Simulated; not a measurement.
# Ta3Si3N: a trial structure relaxed

The task: take a trial cell of Ta3Si3N to zero force and stress.

Program: an electronic-structure code. Level of theory: DFT PBE, scalar-relativistic, plane waves, PAW. These are calculated values, not measurements.

## (1) Starting point

It takes space group Pm-3m (No. 221, cubic). Conventional cell: a = 4.523 Å, b = 4.523 Å, c = 4.523 Å, α = 90.00°, β = 90.00°, γ = 90.00°. Around Ta (site symmetry 4/mmm) lie 4 Si at 2.26 Å. Si (site symmetry 4/mmm) is surrounded by 4 Ta at 2.26 Å and 2 N at 2.26 Å. N (site symmetry m-3m) has 6 Si at 2.26 Å as nearest neighbours.

Structure file:

```cif
data_structure
_symmetry_space_group_name_H-M 'P 1'
_symmetry_Int_Tables_number 1
_cell_length_a 4.5225
_cell_length_b 4.5225
_cell_length_c 4.5225
_cell_angle_alpha 90.000
_cell_angle_beta 90.000
_cell_angle_gamma 90.000
_cell_volume 92.50
loop_
_atom_site_label
_atom_site_type_symbol
_atom_site_fract_x
_atom_site_fract_y
_atom_site_fract_z
_atom_site_occupancy
Ta1 Ta 0.00000 0.50000 0.00000 1
Ta2 Ta 0.00000 0.00000 0.50000 1
Ta3 Ta 0.50000 0.00000 0.00000 1
Si1 Si 0.50000 0.00000 0.50000 1
Si2 Si 0.50000 0.50000 0.00000 1
Si3 Si 0.00000 0.50000 0.50000 1
N1 N 0.50000 0.50000 0.50000 1
```

Recipe of the guess: species swapped into a database cell of LiCu3O3 (Pm-3m, No. 221), with N on the Li sites, Ta on the Cu sites and Si on the O sites. Lengths come from tabulated atomic sizes and are only a guess.

## (2) Probe: one point on a coarse mesh

input.yaml

```yaml
crystal:
  lattice:
    - [4.52252025, 0.0, 0.0]
    - [0.0, 4.52252025, 0.0]
    - [0.0, 0.0, 4.52252025]
  atoms:
    - { symbol: Ta, position: [0.0, 0.5, 0.0] }
    - { symbol: Ta, position: [0.0, 0.0, 0.5] }
    - { symbol: Ta, position: [0.5, 0.0, 0.0] }
    - { symbol: Si, position: [0.5, 0.0, 0.5] }
    - { symbol: Si, position: [0.5, 0.5, 0.0] }
    - { symbol: Si, position: [0.0, 0.5, 0.5] }
    - { symbol: "N", position: [0.5, 0.5, 0.5] }
basis:
  ecutwfc: 420
kpoints:
  mp_grid: { grid: [4, 4, 4] }
hamiltonian:
  xc: pbe
scf:
  occupations: { method: gaussian, width: 0.1 }
  lower_state_search: "off"
output:
  forces: true
  stress: true
  eigenvalues: true
```

On the command line:

```sh
$ dft run input.yaml --threads 1 --pin off --max-ram 2048MiB --backend cpu --events-out ev --progress --plain --runs-dir out
```

The program printed, cut to the lines that bear on the results:

```text
[...]
SCF converged after 7 iterations
Free energy (F): -32075.822512 eV
[...]
E sigma→0 (E₀):  -32075.803467 eV
Entropy (-TS):   -0.038091 eV (-5.442 meV/atom)
Fermi energy:    16.642181 eV
[...]
--- Forces (eV/Å), atoms counted from 1 ---
  atom   1  Ta     0.00000000     0.00000000     0.00000000
  atom   2  Ta     0.00000000     0.00000000     0.00000000
  atom   3  Ta     0.00000000    -0.00000000     0.00000000
  atom   4  Si    -0.00000000     0.00000000    -0.00000000
  atom   5  Si     0.00000000    -0.00000000    -0.00000000
  atom   6  Si     0.00000000     0.00000000    -0.00000000
  atom   7  N      0.00000000     0.00000000     0.00000000
[...]
--- Stress (GPa, compression-positive) ---
       67.597494       0.000000      -0.000000
        0.000000      67.597494       0.000000
        0.000000       0.000000      67.597494
  P = ⅓ Tr σ = 67.5975 GPa (675.975 kbar)
--- Band table (eV; the first three rows and the last of 10) ---
[...]
```

It took 1.8 s on 1 thread of Arm Neoverse V2, shared host; peak memory 0.34 GiB.

The probe gives pressure 67.6 GPa, largest force 0.00 eV/Å, gap on this mesh none (metal). A guess like this is first relaxed loosely on the coarse mesh.

## (3) Spin check on a coarse mesh

Edit input.yaml of step 2 so:

```diff
@@ -6,5 +6,5 @@
   atoms:
-    - { symbol: Ta, position: [0.0, 0.5, 0.0] }
-    - { symbol: Ta, position: [0.0, 0.0, 0.5] }
-    - { symbol: Ta, position: [0.5, 0.0, 0.0] }
+    - { symbol: Ta, position: [0.0, 0.5, 0.0], spin: 1.0 }
+    - { symbol: Ta, position: [0.0, 0.0, 0.5], spin: 1.0 }
+    - { symbol: Ta, position: [0.5, 0.0, 0.0], spin: 1.0 }
     - { symbol: Si, position: [0.5, 0.0, 0.5] }
@@ -26 +26,4 @@
   eigenvalues: true
+  populations: true
+magnetization:
+  spin_polarized: true
```

On the command line:

```sh
$ dft run input.yaml --threads 1 --pin off --max-ram 2048MiB --backend cpu --events-out ev --progress --plain --runs-dir out
```

The program printed, cut to the lines that bear on the results:

```text
[...]
SCF converged after 16 iterations
Magnetization: -0.0000 μB (28.0000 up, 28.0000 down)
Absolute magnetization: 0.0000 μB (∫|ρ↑−ρ↓|, with the PAW one-centre terms)
Spin contamination: 0.0000 ħ² per cell (⟨S²⟩ above its minimum at these occupations)
[...]
Free energy (F): -32075.822512 eV
[...]
E sigma→0 (E₀):  -32075.803467 eV
Entropy (-TS):   -0.038090 eV (-5.441 meV/atom)
Fermi energy:    16.642179 eV
[...]
       -0.000000       0.000000      67.597713
  P = ⅓ Tr σ = 67.5977 GPa (675.977 kbar)
--- Band table (eV; the first three rows and the last of 20) ---
[...]
--- Löwdin populations: 7 sites ---
  site symbol       q [e]    m [muB]
     0     Ta     12.8768    -0.0000
     1     Ta     12.8768    -0.0000
     2     Ta     12.8768    -0.0000
     3     Si      3.7222     0.0000
     4     Si      3.7222     0.0000
     5     Si      3.7222     0.0000
     6      N      5.6284    -0.0000
  spilling = 0.010260 (of n_electrons = 56.000000)
```

It took 7.5 s on 1 thread of Arm Neoverse V2, shared host; peak memory 0.37 GiB.

Per atom:

```tsv
atom	Löwdin electrons
Ta1	12.88
Ta2	12.88
Ta3	12.88
Si4	3.72
Si5	3.72
Si6	3.72
N7	5.63
```

The Löwdin counts miss 0.57 of the 56 electrons, which the atomic orbitals do not span, so they are no charges.

The same cell is solved with trial moments on Ta. The largest site moment that stays is 0.00 μB and the cell's total 0.00 μB. The workflow keeps spin only above 0.25 μB on a site, so the next run goes without spin.

(Continued in part 2 of 4.)
